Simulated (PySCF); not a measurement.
# SbCl (triplet): changing the method, part 2 of 2

PySCF 2.14.0; each run moves one setting of the base script, with the edits that it forces. Earlier steps stand in the parts before.

## 5. M06l

Variant 3 changes functional: b3lyp5 → m06l.

The input, input.py:

```python
from pyscf import gto, dft

mol = gto.M(
    atom='Sb 0 0 0; Cl 0 0 2.218',
    basis='sbkjc',
    ecp={'Sb': 'sbkjc', 'Cl': 'sbkjc'},
    charge=0,
    spin=2,
    symmetry=True,
    verbose=4,
)
mf = dft.ROKS(mol, xc='m06l')
mf.kernel()
mf.mulliken_pop()
mf.dip_moment()
print('orbital energies (hartree):', mf.mo_energy[..., max(0, mol.nelec[1]-3):mol.nelec[0]+3].round(4))
```

The run is started by

```
$ python input.py
```

What it wrote:

```text
PySCF version 2.14.0

[INPUT] verbose = 4
[INPUT] num. atoms = 2
[INPUT] num. electrons = 12
[INPUT] charge = 0
[INPUT] spin (= nelec alpha-beta = 2S) = 2
[INPUT] symmetry True subgroup None
[INPUT] Mole.unit = angstrom
[INPUT] Symbol           X                Y                Z      unit          X                Y                Z       unit  Magmom
[INPUT]  1 Sb     0.000000000000   0.000000000000   0.000000000000 AA    0.000000000000   0.000000000000   0.000000000000 Bohr   0.0
[INPUT]  2 Cl     0.000000000000   0.000000000000   2.218000000000 AA    0.000000000000   0.000000000000   4.191412544285 Bohr   0.0

nuclear repulsion = 8.35040684499549
point group symmetry = Coov
symmetry origin: [0.         0.         1.04785314]
symmetry axis x: [1. 0. 0.]
symmetry axis y: [0. 1. 0.]
symmetry axis z: [0. 0. 1.]
num. orbitals of irrep A1 = 8
num. orbitals of irrep E1x = 4
num. orbitals of irrep E1y = 4
number of shells = 8
number of NR pGTOs = 36
number of NR cGTOs = 16
basis = sbkjc
ecp = {'Sb': 'sbkjc', 'Cl': 'sbkjc'}

******** <class 'pyscf.dft.rks_symm.SymAdaptedROKS'> ********
method = SymAdaptedROKS
initial guess = minao
damping factor = 0
level_shift factor = 0
DIIS = <class 'pyscf.scf.diis.CDIIS'>
diis_start_cycle = 1
diis_space = 8
diis_damp = 0
SCF conv_tol = 1e-09
SCF conv_tol_grad = None
SCF max_cycles = 50
direct_scf = True
direct_scf_tol = 1e-13
num. doubly occ = 5  num. singly occ = 2
XC library pyscf.dft.libxc version 7.0.0
    S. Lehtola, C. Steigemann, M. J.T. Oliveira, and M. A.L. Marques.,  SoftwareX 7, 1–5 (2018)
XC functionals = m06l
    Y. Zhao and D. G. Truhlar.,  J. Chem. Phys. 125, 194101 (2006)
    Y. Zhao and D. G. Truhlar.,  J. Chem. Phys. 125, 194101 (2006)
    Y. Zhao and D. G. Truhlar.,  Theor. Chem. Acc. 120, 215 (2008)
radial grids:
    Treutler-Ahlrichs [JCP 102, 346 (1995); DOI:10.1063/1.469408] (M4) radial grids

becke partition: Becke, JCP 88, 2547 (1988); DOI:10.1063/1.454033
pruning grids: <function nwchem_prune>
grids dens level: 3
symmetrized grids: True
atomic radii adjust function: <function treutler_atomic_radii_adjust>
small_rho_cutoff = 0
Freeze 0 electrons in irreps []
    12 free electrons in irreps A1 E1x E1y
Set gradient conv threshold to 3.16228e-05
tot grids = 40840
init E= -19.7072222720823
HOMO (E1y) = -0.0588021379656681  LUMO (A1) = 0.0468890354881495
cycle= 1 E= -19.7990956355697  delta_E= -0.0919  |g|= 0.981  |ddm|=  2.3
HOMO (E1y) = -0.125453097580472  LUMO (A1) = -0.0480487406967589
cycle= 2 E= -19.7424565549886  delta_E= 0.0566  |g|= 0.962  |ddm|= 2.15
HOMO (E1y) = -0.188007748557163  LUMO (A1) = -0.0745302941546528
cycle= 3 E= -20.3221145863545  delta_E= -0.58  |g|= 0.0603  |ddm|= 1.48
HOMO (E1y) = -0.175208685772083  LUMO (A1) = -0.0538694086246061
cycle= 4 E= -20.323521131988  delta_E= -0.00141  |g|= 0.0354  |ddm|= 0.152
HOMO (E1y) = -0.175073714723202  LUMO (A1) = -0.0537732267174703
cycle= 5 E= -20.3242648460673  delta_E= -0.000744  |g|= 0.00791  |ddm|= 0.0502
HOMO (E1y) = -0.173541393811166  LUMO (A1) = -0.0525117981765842
cycle= 6 E= -20.3242916023467  delta_E= -2.68e-05  |g|= 0.00183  |ddm|= 0.0069
HOMO (E1y) = -0.173685685613919  LUMO (A1) = -0.0525766178700176
cycle= 7 E= -20.3242933658885  delta_E= -1.76e-06  |g|= 0.00037  |ddm|= 0.00274
HOMO (E1y) = -0.173584877695999  LUMO (A1) = -0.0525090259028858
cycle= 8 E= -20.3242934771931  delta_E= -1.11e-07  |g|= 2.57e-05  |ddm|= 0.00065
HOMO (E1y) = -0.173589861647829  LUMO (A1) = -0.0525115004156177
cycle= 9 E= -20.3242934776992  delta_E= -5.06e-10  |g|= 7.19e-07  |ddm|= 3.89e-05
HOMO (E1y) = -0.173590276526336  LUMO (A1) = -0.0525117125973961
Extra cycle  E= -20.3242934776981  delta_E= 1.07e-12  |g|= 1.53e-06  |ddm|= 3.03e-06
converged SCF energy = -20.3242934776981
 ** Mulliken pop  **
pop of  0 Sb 5s           1.73231
pop of  0 Sb 6s           0.29130
pop of  0 Sb 5px          0.93092
pop of  0 Sb 5py          0.93092
pop of  0 Sb 5pz          0.57781
pop of  0 Sb 6px          0.16483
pop of  0 Sb 6py          0.16483
pop of  0 Sb 6pz         -0.04260
pop of  1 Cl 3s           1.52068
pop of  1 Cl 4s           0.45836
pop of  1 Cl 3px          1.33263
pop of  1 Cl 3py          1.33263
pop of  1 Cl 3pz          1.16594
pop of  1 Cl 4px          0.57163
pop of  1 Cl 4py          0.57163
pop of  1 Cl 4pz          0.29620
 ** Mulliken atomic charges  **
charge of    0Sb =      0.24969
charge of    1Cl =     -0.24969
Dipole moment(X, Y, Z, Debye):  0.00000,  0.00000, -1.91729
orbital energies (hartree): [-0.3335 -0.3239 -0.3239 -0.1736 -0.1736 -0.0525  0.1629  0.1629]
```

Wall time 1.5 s (1 thread, shared host).

Result: E(SCF) = -20.324293 Eh, 9 cycles, μ = 1.92 D.

## 6. Slater,

Variant 4 changes functional: b3lyp5 → slater,.

The input, input.py:

```python
from pyscf import gto, dft

mol = gto.M(
    atom='Sb 0 0 0; Cl 0 0 2.218',
    basis='sbkjc',
    ecp={'Sb': 'sbkjc', 'Cl': 'sbkjc'},
    charge=0,
    spin=2,
    symmetry=True,
    verbose=4,
)
mf = dft.ROKS(mol, xc='slater,')
mf.kernel()
mf.mulliken_pop()
mf.dip_moment()
print('orbital energies (hartree):', mf.mo_energy[..., max(0, mol.nelec[1]-3):mol.nelec[0]+3].round(4))
```

The run is started by

```
$ python input.py
```

What it wrote:

```text
PySCF version 2.14.0

[INPUT] verbose = 4
[INPUT] num. atoms = 2
[INPUT] num. electrons = 12
[INPUT] charge = 0
[INPUT] spin (= nelec alpha-beta = 2S) = 2
[INPUT] symmetry True subgroup None
[INPUT] Mole.unit = angstrom
[INPUT] Symbol           X                Y                Z      unit          X                Y                Z       unit  Magmom
[INPUT]  1 Sb     0.000000000000   0.000000000000   0.000000000000 AA    0.000000000000   0.000000000000   0.000000000000 Bohr   0.0
[INPUT]  2 Cl     0.000000000000   0.000000000000   2.218000000000 AA    0.000000000000   0.000000000000   4.191412544285 Bohr   0.0

nuclear repulsion = 8.35040684499549
point group symmetry = Coov
symmetry origin: [0.         0.         1.04785314]
symmetry axis x: [1. 0. 0.]
symmetry axis y: [0. 1. 0.]
symmetry axis z: [0. 0. 1.]
num. orbitals of irrep A1 = 8
num. orbitals of irrep E1x = 4
num. orbitals of irrep E1y = 4
number of shells = 8
number of NR pGTOs = 36
number of NR cGTOs = 16
basis = sbkjc
ecp = {'Sb': 'sbkjc', 'Cl': 'sbkjc'}

******** <class 'pyscf.dft.rks_symm.SymAdaptedROKS'> ********
method = SymAdaptedROKS
initial guess = minao
damping factor = 0
level_shift factor = 0
DIIS = <class 'pyscf.scf.diis.CDIIS'>
diis_start_cycle = 1
diis_space = 8
diis_damp = 0
SCF conv_tol = 1e-09
SCF conv_tol_grad = None
SCF max_cycles = 50
direct_scf = True
direct_scf_tol = 1e-13
num. doubly occ = 5  num. singly occ = 2
XC library pyscf.dft.libxc version 7.0.0
    S. Lehtola, C. Steigemann, M. J.T. Oliveira, and M. A.L. Marques.,  SoftwareX 7, 1–5 (2018)
XC functionals = slater,
    P. A. M. Dirac.,  Math. Proc. Cambridge Philos. Soc. 26, 376 (1930)
    F. Bloch.,  Z. Phys. 57, 545 (1929)
radial grids:
    Treutler-Ahlrichs [JCP 102, 346 (1995); DOI:10.1063/1.469408] (M4) radial grids

becke partition: Becke, JCP 88, 2547 (1988); DOI:10.1063/1.454033
pruning grids: <function nwchem_prune>
grids dens level: 3
symmetrized grids: True
atomic radii adjust function: <function treutler_atomic_radii_adjust>
small_rho_cutoff = 0
Freeze 0 electrons in irreps []
    12 free electrons in irreps A1 E1x E1y
Set gradient conv threshold to 3.16228e-05
tot grids = 40840
init E= -18.9876704783939
HOMO (E1y) = -0.00600582637044907  LUMO (A1) = 0.0797663603761485
cycle= 1 E= -18.9275023166175  delta_E= 0.0602  |g|= 1.19  |ddm|= 2.52
HOMO (E1y) = -0.108997553559946  LUMO (A1) = -0.0300343431582479
cycle= 2 E= -18.770025394694  delta_E= 0.157  |g|= 1.19  |ddm|= 2.63
HOMO (E1y) = -0.149642816854448  LUMO (A1) = -0.0540264029347018
cycle= 3 E= -19.6872058392125  delta_E= -0.917  |g|= 0.0728  |ddm|=  1.9
HOMO (E1y) = -0.128052667953062  LUMO (A1) = -0.0366040497071217
cycle= 4 E= -19.6889603500132  delta_E= -0.00175  |g|= 0.0359  |ddm|= 0.161
HOMO (E1y) = -0.130462602562754  LUMO (A1) = -0.0388584757606381
cycle= 5 E= -19.6898586035932  delta_E= -0.000898  |g|= 0.00465  |ddm|= 0.0671
HOMO (E1y) = -0.128683743586894  LUMO (A1) = -0.0374420548999118
cycle= 6 E= -19.6898619111481  delta_E= -3.31e-06  |g|= 0.00328  |ddm|= 0.00928
HOMO (E1y) = -0.129077530516302  LUMO (A1) = -0.0376453131299427
cycle= 7 E= -19.6898682561378  delta_E= -6.34e-06  |g|= 0.00058  |ddm|= 0.00388
HOMO (E1y) = -0.129052729702753  LUMO (A1) = -0.0376147347555682
cycle= 8 E= -19.6898684276283  delta_E= -1.71e-07  |g|= 5.15e-05  |ddm|= 0.000643
HOMO (E1y) = -0.129059077040918  LUMO (A1) = -0.0376173663307683
cycle= 9 E= -19.6898684291747  delta_E= -1.55e-09  |g|= 2.06e-06  |ddm|= 6.35e-05
HOMO (E1y) = -0.129059156681916  LUMO (A1) = -0.0376174017129818
cycle= 10 E= -19.689868429177  delta_E= -2.34e-12  |g|= 1.26e-07  |ddm|= 2.4e-06
HOMO (E1y) = -0.129059234562848  LUMO (A1) = -0.0376174450824814
Extra cycle  E= -19.689868429177  delta_E= -1.07e-14  |g|= 2.49e-07  |ddm|= 5.38e-07
converged SCF energy = -19.689868429177
 ** Mulliken pop  **
pop of  0 Sb 5s           1.71896
pop of  0 Sb 6s           0.30407
pop of  0 Sb 5px          0.84044
pop of  0 Sb 5py          0.84044
pop of  0 Sb 5pz          0.59395
pop of  0 Sb 6px          0.25132
pop of  0 Sb 6py          0.25132
pop of  0 Sb 6pz         -0.03391
pop of  1 Cl 3s           1.51625
pop of  1 Cl 4s           0.46103
pop of  1 Cl 3px          1.28984
pop of  1 Cl 3py          1.28984
pop of  1 Cl 3pz          1.11295
pop of  1 Cl 4px          0.61841
pop of  1 Cl 4py          0.61841
pop of  1 Cl 4pz          0.32669
 ** Mulliken atomic charges  **
charge of    0Sb =      0.23340
charge of    1Cl =     -0.23340
Dipole moment(X, Y, Z, Debye):  0.00000,  0.00000, -1.67320
orbital energies (hartree): [-0.2884 -0.2767 -0.2767 -0.1291 -0.1291 -0.0376  0.1536  0.1536]
```

Run time: 0.8 s. Hardware: 1 thread, shared host.

The functional (slater,) was meant as a poor choice, so the numbers below may not describe SbCl (triplet) as the base run means it. Result: E(SCF) = -19.689868 Eh, 10 cycles, μ = 1.67 D.

## 7. Side by side

This closing draws on all 2 parts.

| run | E(SCF) (hartree) | from base (eV) | cycles | gap, α spin (eV) | SCF dipole (D) |
| --- | --- | --- | --- | --- | --- |
| base | -20.306205 | 0 | 8 | n/a | 2.05 |
| UKS | -20.306655 | -0.0122 | 9 | 4.55 | 2.04 |
| wb97 | -20.317874 | not comparable | 8 | n/a | 2.46 |
| m06l | -20.324293 | not comparable | 9 | n/a | 1.92 |
| slater, (poor choice) | -19.689868 | not comparable | 10 | n/a | 1.67 |

Wall time on 1 thread, shared host, start-up included: base 1.1 s; UKS 1.1 s; wb97 1.1 s; m06l 1.5 s; slater, (poor choice) 0.8 s.

In words: A lower total energy from another functional means nothing by itself. Rows marked «poor choice» come from settings spoiled on purpose.
